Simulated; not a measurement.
# AlBSb2: from a guess to a relaxed structure

The task: take a trial cell of AlBSb2 to zero force and stress.

Method: DFT PBE, scalar-relativistic, plane waves, PAW.

## (1) Starting point

Symmetry: P3m1, No. 156, trigonal system. Conventional cell: a = 3.885 Å, b = 3.885 Å, c = 6.391 Å, α = 90.00°, β = 90.00°, γ = 120.00°. Around Al (site symmetry 3m) lie 4 Sb at 2.38 to 2.39 Å. Around B (site symmetry 3m) lie 4 Sb at 2.38 to 2.39 Å. Around Sb (site symmetry 3m) lie 3 Al at 2.38 Å and 1 B at 2.39 Å. Sb (site symmetry 3m) is surrounded by 3 B at 2.38 Å and 1 Al at 2.39 Å.

Coordinates:

```cif
data_structure
_symmetry_space_group_name_H-M 'P 1'
_symmetry_Int_Tables_number 1
_cell_length_a 3.8848
_cell_length_b 3.8848
_cell_length_c 6.3910
_cell_angle_alpha 90.000
_cell_angle_beta 90.000
_cell_angle_gamma 120.000
_cell_volume 83.53
loop_
_atom_site_label
_atom_site_type_symbol
_atom_site_fract_x
_atom_site_fract_y
_atom_site_fract_z
_atom_site_occupancy
Al1 Al 0.33333 0.66667 0.00038 1
B1 B 0.66667 0.33333 0.50038 1
Sb1 Sb 0.66667 0.33333 0.87472 1
Sb2 Sb 0.33333 0.66667 0.37472 1
```

The start is an ordering of an alloy on its end members' structure types: elements ordered on the sites of the AlSb type, B/Al on Al (P3m1, No. 156).

## (2) A first look at the guess

The input, input.yaml:

```yaml
crystal:
  lattice:
    - [3.88480901, 0.0, 0.0]
    - [-1.9424045, 3.36434329, 0.0]
    - [0.0, 0.0, 6.39095958]
  atoms:
    - { symbol: Al, position: [0.33333333, 0.66666667, 0.00037825] }
    - { symbol: B, position: [0.66666667, 0.33333333, 0.50037825] }
    - { symbol: Sb, position: [0.66666667, 0.33333333, 0.87472171] }
    - { symbol: Sb, position: [0.33333333, 0.66666667, 0.37472171] }
basis:
  ecutwfc: 420
kpoints:
  mp_grid: { grid: [6, 6, 4] }
hamiltonian:
  xc: pbe
scf:
  occupations: { method: gaussian, width: 0.1 }
  lower_state_search: "off"
output:
  forces: true
  stress: true
  eigenvalues: true
```

Run with:

```
$ dft run input.yaml --threads 1 --pin off --max-ram 2560MiB --backend cpu --events-out ev --progress --plain --runs-dir out
```

Standard output, cut to the lines that bear on the results:

```text
[...]
SCF converged after 7 iterations
Free energy (F): -13659.969886 eV
[...]
E sigma→0 (E₀):  -13659.969836 eV
Entropy (-TS):   -0.000100 eV (-0.025 meV/atom)
Fermi energy:    9.925510 eV
[...]
--- Forces (eV/Å), atoms counted from 1 ---
  atom   1  Al    -0.00000000    -0.00000000    -0.28773427
  atom   2  B      0.00000000     0.00000000     0.11553313
  atom   3  Sb    -0.00000000    -0.00000000    -3.42017825
  atom   4  Sb     0.00000000    -0.00000000     3.59237732
[...]
--- Stress (GPa, compression-positive) ---
       15.330685      -0.000000       0.000000
       -0.000000      15.330685      -0.000000
        0.000000      -0.000000      16.400544
  P = ⅓ Tr σ = 15.6873 GPa (156.873 kbar)
--- Band table (eV; the first three rows and the last of 24) ---
  k-point 0: bands = ["-19.5721", "-19.5278", "-19.5278", "-19.5128", "-19.5128", "-19.2607", "-19.2607", "-19.2418", "-19.2050", "-19.2050", "-3.2988", "-1.1052", "2.3003", "8.0451", "8.0451", "9.2912", "9.7576", "9.7576", "10.4325", "11.9232", "11.9232", "12.2045"]
[...]
```

Wall time 4.9 s (1 thread of AMD EPYC 7R43 (Zen 3), shared host); peak memory 0.38 GiB.

Read-out: pressure 15.7 GPa, largest force 3.59 eV/Å, gap on this mesh 0.36 eV. A cheap, loose relaxation comes first.

## (3) A loose first relaxation

input.yaml: that of step 2 with these lines changed.

```diff
@@ -23 +23,6 @@
   eigenvalues: true
+relax:
+  adjacent_minimum: "off"
+  f_tol: 0.04
+  max_steps: 70
+  cell: { stress_tol: 0.4 }
```

Run with:

```
$ dft run input.yaml --threads 1 --pin off --max-ram 2560MiB --backend cpu --events-out ev --progress --plain --runs-dir out
```

Standard output:

```text
Warning: RAYON_NUM_THREADS=1 ignored (pool sized by the plan → 1); use --threads N
Engine: dft, x86_64-unknown-linux-gnu
Pseudopotentials: kind: paw
Pseudopotential: Al, paw, valence charge 3, recommended cutoff 420 eV (normal), Al.paw
Pseudopotential: B, paw, valence charge 3, recommended cutoff 420 eV (normal), B.paw
Pseudopotential: Sb, paw, valence charge 15, recommended cutoff 420 eV (normal), Sb.paw
Functional definition: PBE
  parameter kappa = 0.804
  parameter beta = 0.06672455060314922
  exchange = pbe_x(kappa = kappa, mu = beta*pi^2/3)
  correlation = pbe_c(beta = beta)
Crystal: 4 atoms, lattice volume = 83.529 Å³
Basis set: ecut = 420 eV, 1665 PW (Γ), exchange–correlation on 54×54×90 points (8 copies of the dense FFT grid, shifted against one another)
Bands: 22, of which v1, the nominal top of the filled ones, is band 18 counted from 1 (17 counted from 0)
Symmetry: 6 space group operations
Space group: P3m1 (ITA 156), of the structure as read, at distance tolerance 4.4e-5 Å
k-points: 24 of 144 (time reversal used)
Non-local potential: Al, projectors of the file, l = 0: 2, l = 1: 2, l = 2: 1
Non-local potential: B, projectors of the file, l = 0: 2, l = 1: 2, l = 2: 1
Non-local potential: Sb, projectors of the file, l = 0: 2, l = 1: 2, l = 2: 2, l = 3: 2
PAW form: soft (Blöchl's): semilocal exchange-correlation on the pseudo side does not see the compensation charge
PAW one-centre angular grid: Al, 110 points (default); XC on 64 Gauss nodes
PAW one-centre angular grid: B, 110 points (default); XC on 64 Gauss nodes
PAW one-centre angular grid: Sb, 590 points (default); XC on 64 Gauss nodes
Initial density: superposition of atomic densities (neutral atoms: chi_scale 0, normalization atom), corrected by the library's trained network
Initial wavefunctions: pseudopotential atomic-orbital guess
Functional: x = pbe(κ = 0.804, μ = 0.2195149727645171), c = pbe(β = 0.06672455060314922)
SCF iter   1: F=—  HF=-13659.971669 eV  |F-HF|=—  |Δ(HF+E_count)|=         —  Δρ=1.63e-3  dr2=3.94e-3  ethr=1.77e-3  ⟨swp⟩=6.2  Hψ=2695  notcnv=0
preconditioner: auto → Resta (q_TF=auto, 2.371 Å⁻¹)  ε∞=4.9  [insulator: Δε(μ)=0.353 eV  Ē_g=8.274 eV  σ=0.100 eV  W_gap=0.99  n_scr=22 (ndim 8)  ℏωp=16.3 eV  f_vac=0.007  D(μ)=0.02/eV (n_scr^D=0)  ε∞_Penn≈4.9]
SCF iter   2: F=—  HF=-13659.969910 eV  |F-HF|=—  |Δ(HF+E_count)|=   1.76e-3  Δρ=9.55e-4  dr2=9.60e-4  ethr=1.10e-5  ⟨swp⟩=2.0  Hψ=1151  notcnv=0
SCF iter   3: F=—  HF=-13659.969912 eV  |F-HF|=—  |Δ(HF+E_count)|=   2.26e-6  Δρ=3.66e-4  dr2=1.83e-4  ethr=2.67e-6  ⟨swp⟩=2.0  Hψ=828  notcnv=0
SCF iter   4: F=—  HF=-13659.969952 eV  |F-HF|=—  |Δ(HF+E_count)|=   3.99e-5  Δρ=1.49e-4  dr2=2.68e-5  ethr=5.09e-7  ⟨swp⟩=2.0  Hψ=681  notcnv=0
SCF iter   5: F=—  HF=-13659.969885 eV  |F-HF|=—  |Δ(HF+E_count)|=   6.72e-5  Δρ=4.52e-5  dr2=2.38e-6  ethr=7.44e-8  ⟨swp⟩=2.1  Hψ=740  notcnv=0
SCF iter   6: F=—  HF=-13659.969886 eV  |F-HF|=—  |Δ(HF+E_count)|=   1.18e-6  Δρ=1.39e-5  dr2=2.68e-7  ethr=6.60e-9  ⟨swp⟩=3.0  Hψ=975  notcnv=0
SCF iter   7: F=-13659.969886 eV  HF=-13659.969886 eV  |F-HF|=4.75e-10  |Δ(HF+E_count)|=   9.40e-8  Δρ=5.04e-6  dr2=1.66e-8  ethr=2.78e-10  ⟨swp⟩=6.3  Hψ=2300  notcnv=0
SCF 1 converged in 7 iterations: F = -13659.969886 eV  dr2 = 1.66e-8
relax step   1: F+E_penalty+E_count = -13659.96988593 eV  Δ(F+E_penalty+E_count) = +0.000e0 eV  max|allowed force component| = 3.592e0 eV/Å  Δτ_max = 0.0000 Å  P = +15.687 GPa  Ω = 83.529 Å³  (7 SCF iters, dr2 threshold 1.00e-7 eV, accepted)
Crystal: 4 atoms, lattice volume = 90.497 Å³
Basis set: ecut = 420 eV, 1761 PW (Γ), exchange–correlation on 54×54×90 points (8 copies of the dense FFT grid, shifted against one another)
Initial density: handed on by an earlier stage of this run
Initial wavefunctions: those handed on with the density
iter 1 solved again at ethr=3.13e-4 eV; its pass at ethr=3.10e-3 eV (dr2=1.13e-1 eV) is discarded
SCF iter   1: F=—  HF=-13661.025057 eV  |F-HF|=—  |Δ(HF+E_count)|=         —  Δρ=1.27e-2  dr2=1.14e-1  ethr=3.13e-4  ⟨swp⟩=1.0  Hψ=3609  notcnv=0
preconditioner: auto → Kerker (q_TF=auto, 2.340 Å⁻¹)  [metal: Δε(μ)=0.086 eV  Ē_g=7.946 eV  σ=0.100 eV  W_gap=0.44  n_scr=22 (ndim 8)  ℏωp=15.6 eV  f_vac=0.023  D(μ)=0.37/eV (n_scr^D=0)]
SCF iter   2: F=—  HF=-13661.006093 eV  |F-HF|=—  |Δ(HF+E_count)|=   1.90e-2  Δρ=6.98e-3  dr2=4.10e-2  ethr=3.13e-4  ⟨swp⟩=1.3  Hψ=547  notcnv=0
SCF iter   3: F=—  HF=-13661.002037 eV  |F-HF|=—  |Δ(HF+E_count)|=   4.06e-3  Δρ=1.35e-3  dr2=4.23e-3  ethr=1.14e-4  ⟨swp⟩=2.0  Hψ=635  notcnv=0
SCF iter   4: F=—  HF=-13661.002564 eV  |F-HF|=—  |Δ(HF+E_count)|=   5.27e-4  Δρ=5.38e-4  dr2=8.90e-4  ethr=1.18e-5  ⟨swp⟩=2.2  Hψ=647  notcnv=0
SCF iter   5: F=—  HF=-13661.002773 eV  |F-HF|=—  |Δ(HF+E_count)|=   2.09e-4  Δρ=1.80e-4  dr2=9.99e-5  ethr=2.47e-6  ⟨swp⟩=2.0  Hψ=693  notcnv=0
SCF iter   6: F=—  HF=-13661.002776 eV  |F-HF|=—  |Δ(HF+E_count)|=   2.67e-6  Δρ=6.09e-5  dr2=8.76e-6  ethr=2.77e-7  ⟨swp⟩=2.0  Hψ=680  notcnv=0
SCF iter   7: F=—  HF=-13661.002778 eV  |F-HF|=—  |Δ(HF+E_count)|=   2.19e-6  Δρ=2.67e-5  dr2=1.70e-6  ethr=2.43e-8  ⟨swp⟩=2.0  Hψ=714  notcnv=0
SCF iter   8: F=-13661.002778 eV  HF=-13661.002778 eV  |F-HF|=6.67e-8  |Δ(HF+E_count)|=   4.53e-7  Δρ=9.84e-6  dr2=1.30e-7  ethr=1.11e-9  ⟨swp⟩=7.0  Hψ=2572  notcnv=0
SCF 2 converged in 8 iterations: F = -13661.002778 eV  dr2 = 1.30e-7
relax step   2: F+E_penalty+E_count = -13661.00277850 eV  Δ(F+E_penalty+E_count) = -1.033e0 eV  max|allowed force component| = 4.211e-1 eV/Å  Δτ_max = 0.1929 Å  P = +5.003 GPa  Ω = 90.497 Å³  energy of the carried Pulay correction = -2.692e-3 eV  (8 SCF iters, dr2 threshold 4.00e-7 eV, accepted)
Crystal: 4 atoms, lattice volume = 95.115 Å³
Basis set: ecut = 420 eV, 1883 PW (Γ), exchange–correlation on 54×54×90 points (8 copies of the dense FFT grid, shifted against one another)
iter 1 solved again at ethr=8.35e-5 eV; its pass at ethr=3.10e-3 eV (dr2=3.00e-2 eV) is discarded
SCF iter   1: F=—  HF=-13661.134352 eV  |F-HF|=—  |Δ(HF+E_count)|=         —  Δρ=4.42e-3  dr2=3.09e-2  ethr=8.35e-5  ⟨swp⟩=1.4  Hψ=3527  notcnv=0
preconditioner: auto → LDOS  [metal: Δε(μ)=0.048 eV  Ē_g=7.688 eV  σ=0.100 eV  W_gap=0.27  n_scr=22 (ndim 8)  ℏωp=15.2 eV  f_vac=0.017  D(μ)=0.88/eV (n_scr^D=2)  β→1.0]
SCF iter   2: F=—  HF=-13661.129719 eV  |F-HF|=—  |Δ(HF+E_count)|=   4.63e-3  Δρ=2.01e-3  dr2=1.36e-2  ethr=8.35e-5  ⟨swp⟩=3.0  Hψ=1108  notcnv=0
SCF iter   3: F=—  HF=-13661.127010 eV  |F-HF|=—  |Δ(HF+E_count)|=   2.71e-3  Δρ=8.49e-4  dr2=2.35e-3  ethr=3.79e-5  ⟨swp⟩=2.0  Hψ=841  notcnv=0
SCF iter   4: F=—  HF=-13661.126541 eV  |F-HF|=—  |Δ(HF+E_count)|=   4.69e-4  Δρ=1.54e-4  dr2=4.20e-5  ethr=6.53e-6  ⟨swp⟩=2.9  Hψ=958  notcnv=0
SCF iter   5: F=—  HF=-13661.126518 eV  |F-HF|=—  |Δ(HF+E_count)|=   2.27e-5  Δρ=4.31e-5  dr2=3.16e-6  ethr=1.17e-7  ⟨swp⟩=2.0  Hψ=714  notcnv=0
SCF iter   6: F=-13661.126520 eV  HF=-13661.126520 eV  |F-HF|=5.43e-8  |Δ(HF+E_count)|=   2.17e-6  Δρ=1.61e-5  dr2=2.99e-7  ethr=1.11e-9  ⟨swp⟩=7.3  Hψ=2745  notcnv=0
SCF 3 converged in 6 iterations: F = -13661.126520 eV  dr2 = 2.99e-7
relax step   3: F+E_penalty+E_count = -13661.12652021 eV  Δ(F+E_penalty+E_count) = -1.237e-1 eV  max|allowed force component| = 1.741e-1 eV/Å  Δτ_max = 0.0407 Å  P = +0.553 GPa  Ω = 95.115 Å³  energy of the carried Pulay correction = -4.361e-3 eV  (6 SCF iters, dr2 threshold 4.00e-7 eV, accepted)
Crystal: 4 atoms, lattice volume = 95.903 Å³
iter 1 solved again at ethr=3.54e-6 eV; its pass at ethr=3.10e-3 eV (dr2=1.28e-3 eV) is discarded
SCF iter   1: F=—  HF=-13661.131987 eV  |F-HF|=—  |Δ(HF+E_count)|=         —  Δρ=1.06e-3  dr2=1.53e-3  ethr=3.54e-6  ⟨swp⟩=2.2  Hψ=3305  notcnv=0
preconditioner: auto → LDOS  [metal: Δε(μ)=0.088 eV  Ē_g=7.658 eV  σ=0.100 eV  W_gap=0.43  n_scr=22 (ndim 8)  ℏωp=15.2 eV  f_vac=0.013  D(μ)=0.58/eV (n_scr^D=2)  β→1.0]
SCF iter   2: F=—  HF=-13661.131873 eV  |F-HF|=—  |Δ(HF+E_count)|=   1.15e-4  Δρ=6.36e-4  dr2=1.13e-3  ethr=3.54e-6  ⟨swp⟩=2.0  Hψ=722  notcnv=0
SCF iter   3: F=—  HF=-13661.131652 eV  |F-HF|=—  |Δ(HF+E_count)|=   2.21e-4  Δρ=2.15e-4  dr2=1.90e-4  ethr=3.15e-6  ⟨swp⟩=2.0  Hψ=672  notcnv=0
SCF iter   4: F=—  HF=-13661.131563 eV  |F-HF|=—  |Δ(HF+E_count)|=   8.81e-5  Δρ=4.28e-5  dr2=2.42e-6  ethr=5.28e-7  ⟨swp⟩=2.9  Hψ=923  notcnv=0
SCF iter   5: F=-13661.131564 eV  HF=-13661.131564 eV  |F-HF|=5.06e-8  |Δ(HF+E_count)|=   5.60e-8  Δρ=1.05e-5  dr2=1.07e-7  ethr=1.11e-9  ⟨swp⟩=7.0  Hψ=2544  notcnv=0
SCF 4 converged in 5 iterations: F = -13661.131564 eV  dr2 = 1.07e-7
relax step   4: F+E_penalty+E_count = -13661.13156360 eV  Δ(F+E_penalty+E_count) = -5.043e-3 eV  max|allowed force component| = 1.116e-1 eV/Å  Δτ_max = 0.0134 Å  P = +0.215 GPa  Ω = 95.903 Å³  energy of the carried Pulay correction = -4.637e-3 eV  (5 SCF iters, dr2 threshold 4.00e-7 eV, accepted)
Crystal: 4 atoms, lattice volume = 96.194 Å³
iter 1 solved again at ethr=2.98e-7 eV; its pass at ethr=3.10e-3 eV (dr2=1.07e-4 eV) is discarded
SCF iter   1: F=—  HF=-13661.132355 eV  |F-HF|=—  |Δ(HF+E_count)|=         —  Δρ=3.17e-4  dr2=1.13e-4  ethr=2.98e-7  ⟨swp⟩=3.1  Hψ=3174  notcnv=0
preconditioner: auto → LDOS  [metal: Δε(μ)=0.085 eV  Ē_g=7.647 eV  σ=0.100 eV  W_gap=0.45  n_scr=22 (ndim 8)  ℏωp=15.1 eV  f_vac=0.014  D(μ)=0.54/eV (n_scr^D=2)  β→1.0]
SCF iter   2: F=—  HF=-13661.132298 eV  |F-HF|=—  |Δ(HF+E_count)|=   5.69e-5  Δρ=1.88e-4  dr2=1.07e-4  ethr=2.98e-7  ⟨swp⟩=2.1  Hψ=763  notcnv=0
SCF iter   3: F=—  HF=-13661.132277 eV  |F-HF|=—  |Δ(HF+E_count)|=   2.08e-5  Δρ=6.91e-5  dr2=2.23e-5  ethr=2.97e-7  ⟨swp⟩=2.0  Hψ=671  notcnv=0
SCF iter   4: F=-13661.132272 eV  HF=-13661.132273 eV  |F-HF|=2.14e-7  |Δ(HF+E_count)|=   4.46e-6  Δρ=1.59e-5  dr2=3.53e-7  ethr=1.11e-9  ⟨swp⟩=5.2  Hψ=2785  notcnv=0
SCF 5 converged in 4 iterations: F = -13661.132272 eV  dr2 = 3.53e-7
relax step   5: F+E_penalty+E_count = -13661.13227240 eV  Δ(F+E_penalty+E_count) = -7.088e-4 eV  max|allowed force component| = 1.834e-2 eV/Å  Δτ_max = 0.0063 Å  P = +0.042 GPa  Ω = 96.194 Å³  energy of the carried Pulay correction = -4.738e-3 eV  (4 SCF iters, dr2 threshold 4.00e-7 eV, accepted)
Basis set: ecut = 420 eV, 1883 PW (Γ), exchange–correlation on 54×54×96 points (8 copies of the dense FFT grid, shifted against one another)
Initial wavefunctions: pseudopotential atomic-orbital guess (no wavefunctions were taken with the density)
iter 1 solved again at ethr=6.62e-7 eV; its pass at ethr=3.10e-3 eV (dr2=2.38e-4 eV) is discarded
SCF iter   1: F=—  HF=-13661.138938 eV  |F-HF|=—  |Δ(HF+E_count)|=         —  Δρ=1.63e-4  dr2=3.12e-6  ethr=6.62e-7  ⟨swp⟩=2.9  Hψ=3896  notcnv=0
preconditioner: auto → LDOS  [metal: Δε(μ)=0.085 eV  Ē_g=7.647 eV  σ=0.100 eV  W_gap=0.45  n_scr=22 (ndim 8)  ℏωp=15.1 eV  f_vac=0.014  D(μ)=0.53/eV (n_scr^D=2)  β→1.0]
SCF iter   2: F=—  HF=-13661.139000 eV  |F-HF|=—  |Δ(HF+E_count)|=   6.17e-5  Δρ=2.35e-5  dr2=7.49e-7  ethr=8.66e-9  ⟨swp⟩=2.5  Hψ=948  notcnv=0
SCF iter   3: F=—  HF=-13661.139000 eV  |F-HF|=—  |Δ(HF+E_count)|=   8.40e-8  Δρ=1.13e-5  dr2=2.98e-7  ethr=2.08e-9  ⟨swp⟩=2.0  Hψ=961  notcnv=0
SCF iter   4: F=—  HF=-13661.139000 eV  |F-HF|=—  |Δ(HF+E_count)|=   6.08e-8  Δρ=3.17e-6  dr2=4.17e-8  ethr=8.29e-10  ⟨swp⟩=3.0  Hψ=975  notcnv=0
SCF iter   5: F=-13661.139000 eV  HF=-13661.139000 eV  |F-HF|=6.15e-10  |Δ(HF+E_count)|=   1.03e-8  Δρ=6.40e-7  dr2=8.83e-10  ethr=7.11e-12  ⟨swp⟩=4.0  Hψ=2323  notcnv=0
SCF 6 converged in 5 iterations: F = -13661.139000 eV  dr2 = 8.83e-10
relax step   6: F+E_penalty+E_count = -13661.13899977 eV  Δ(F+E_penalty+E_count) = -6.727e-3 eV  max|allowed force component| = 1.774e-2 eV/Å  Δτ_max = 0.0000 Å  P = +0.100 GPa  Ω = 96.194 Å³  stress off target by 2.29e-1 GPa  SCF on the basis re-selected at this cell (its energy is not comparable with the rows above)  (5 SCF iters)
basis re-selected at this cell: Δ(F+E_penalty+E_count) = -6.727e-3 eV, ΔP = +0.058 GPa vs the last step (what re-selecting the basis moved, of the pressure what is left beyond the Pulay correction that the steps carried, after the strain that the cell walked since its last selection, with what the two solves' SCF thresholds leave and, on support functions, any second-order correction that the steps lacked; it is no measure of the basis error at this ecutwfc). The dense FFT grid was sized anew with the basis: this SCF ran on 27×27×48 points, the steps before it on 27×27×45, so part of this shift can come from that change (see relax.cell in the input reference). This SCF's stress stands 2.29e-1 GPa from its target on what of the cell is left free (relax.cell.stress_tol is 4.00e-1 GPa) and its largest allowed force component is 1.77e-2 eV/Å (relax.f_tol is 4.00e-2 eV/Å): within both
SCF converged after 5 iterations
Free energy (F): -13661.139000 eV
Harris-Foulkes:  -13661.139000 eV  (|F-HF|=6.15e-10)
Internal energy: -13661.136336 eV  (E = F + TS)
E sigma→0 (E₀):  -13661.137668 eV
Entropy (-TS):   -0.002664 eV (-0.666 meV/atom)
Fermi energy:    8.131038 eV
--- Per-component energies (eV) ---
  E_band       = -377.312509
  E_kinetic    = 480.305484
  E_local      = -3698.684402  (includes V_loc(G=0)·N_el)
  E_nonlocal   = 750.678418
  E_hartree    = 1674.863374
  E_xc         = -346.053044
  E_vxc        = -256.251204  (∫ρ·V_xc dr)
  E_paw        = -9701.087593  (= ΣΔE_a)
  E_vpaw       = -1003.087977  (= ΣTr[D̂ρ^β])
  E_aug_tail   = -0.000007  (compensation charges beyond the density's cutoff)
  E_ewald      = -2821.158566
  E_smearing   = -0.002664  (= −TS)
  E_closure    = 0.000000  (closes the sum)
  Σ components = -13661.139000   (vs F -13661.139000, Δ=0.00e0)
--- Forces (eV/Å), atoms counted from 1 ---
  atom   1  Al    -0.00000000     0.00000000    -0.00079919
  atom   2  B      0.00000000     0.00000000    -0.01702553
  atom   3  Sb     0.00000000    -0.00000000     0.00009093
  atom   4  Sb    -0.00000000     0.00000000     0.01773996
  max |Σ_I F_I| component: 6.17e-6 eV/Å
--- Stress (GPa, compression-positive) ---
        0.036054       0.000000      -0.000000
        0.000000       0.036054       0.000000
       -0.000000       0.000000       0.229176
  P = ⅓ Tr σ = 0.1004 GPa (1.004 kbar)
--- Band table (eV; the first three rows and the last of 24) ---
  k-point 0: bands = ["-21.3772", "-21.3737", "-21.3737", "-21.3585", "-21.3585", "-20.6956", "-20.6795", "-20.6795", "-20.6485", "-20.6485", "-4.2420", "-2.2814", "1.1005", "6.2358", "6.2358", "7.3983", "7.7986", "8.2780", "8.2780", "9.6685", "10.2251", "10.2251"]
  k-point 1: bands = ["-21.3772", "-21.3737", "-21.3737", "-21.3585", "-21.3585", "-20.6956", "-20.6795", "-20.6795", "-20.6485", "-20.6485", "-4.1151", "-2.6487", "1.8406", "5.7654", "6.3000", "6.3000", "8.0758", "8.0758", "8.0945", "10.4693", "10.4693", "10.4818"]
  k-point 2: bands = ["-21.3772", "-21.3737", "-21.3737", "-21.3585", "-21.3585", "-20.6956", "-20.6795", "-20.6795", "-20.6485", "-20.6485", "-3.9254", "-3.0303", "3.1106", "4.1186", "6.3746", "6.3746", "7.8846", "7.8846", "8.1795", "10.3680", "10.7610", "10.7610"]
  k-point 23: bands = ["-21.3711", "-21.3700", "-21.3678", "-21.3593", "-21.3588", "-20.6887", "-20.6817", "-20.6798", "-20.6444", "-20.6435", "-1.7318", "-1.6440", "0.8082", "1.9874", "3.3342", "4.2287", "5.4607", "6.1833", "9.3638", "9.5362", "10.8933", "12.0651"]
--- Relaxed structure (5 steps of the walk, 5 accepted, 1 SCFs on fresh bases) ---
  F+E_penalty+E_count = -13661.13899977 eV   max|allowed force component| = 1.774e-2 eV/Å   (the final SCF, on the basis selected at the relaxed cell)
  cell:  # Å, volume = 96.1940 Å³
    - [4.034236352653868, -2.9977889445029525e-9, 2.6484856319443686e-17]
    - [-2.0171181737307724, 3.4937511677678215, -1.324242814267798e-17]
    - [4.3570648086422655e-17, -3.7543372064000775e-34, 6.824876827504811]
  atoms:
    - { symbol: Al, position: [0.33333333333333326, 0.6666666666666666, 0.005652349122904077] }
    - { symbol: B, position: [0.6666666666666665, 0.33333333333333337, 0.5030011660632415] }
    - { symbol: Sb, position: [0.6666666666666665, 0.33333333333333337, 0.8411809569395189] }
    - { symbol: Sb, position: [0.33333333333333326, 0.6666666666666666, 0.4003654478743359] }
```

It took 38 s on 1 thread of AMD EPYC 7R43 (Zen 3), shared host; peak memory 0.4 GiB.

The steps of the relaxation:

```csv
step,energy from step 1 (eV/cell),largest force component (eV/Å),pressure (GPa),volume (Å³)
1,0.0000,3.5924,15.69,83.53
2,-1.0329,0.4211,5.00,90.50
3,-1.1566,0.1741,0.55,95.12
4,-1.1617,0.1116,0.22,95.90
5,-1.1624,0.0183,0.04,96.19
6,-1.1691,0.0177,0.10,96.19
```

Step 1 is the start. Step 6 repeats the geometry before it on a plane-wave basis chosen anew for that cell, so its energy need not be comparable with the rows above.

|  | before | after | change |
| --- | --- | --- | --- |
| a (Å) | 3.885 | 4.034 | +3.8 % |
| b (Å) | 3.885 | 4.034 | +3.8 % |
| c (Å) | 6.391 | 6.825 | +6.8 % |
| volume (Å³/atom) | 20.88 | 24.05 | +15.2 % |
| shortest distance (Å) | 2.382 | 2.308 | -3.1 % |
| space group (0.01 Å) | P3m1 | P3m1 | same |

The run keeps the 6 symmetry operations of the start, so it could not have lowered the symmetry.

[end of part 1 of 2]
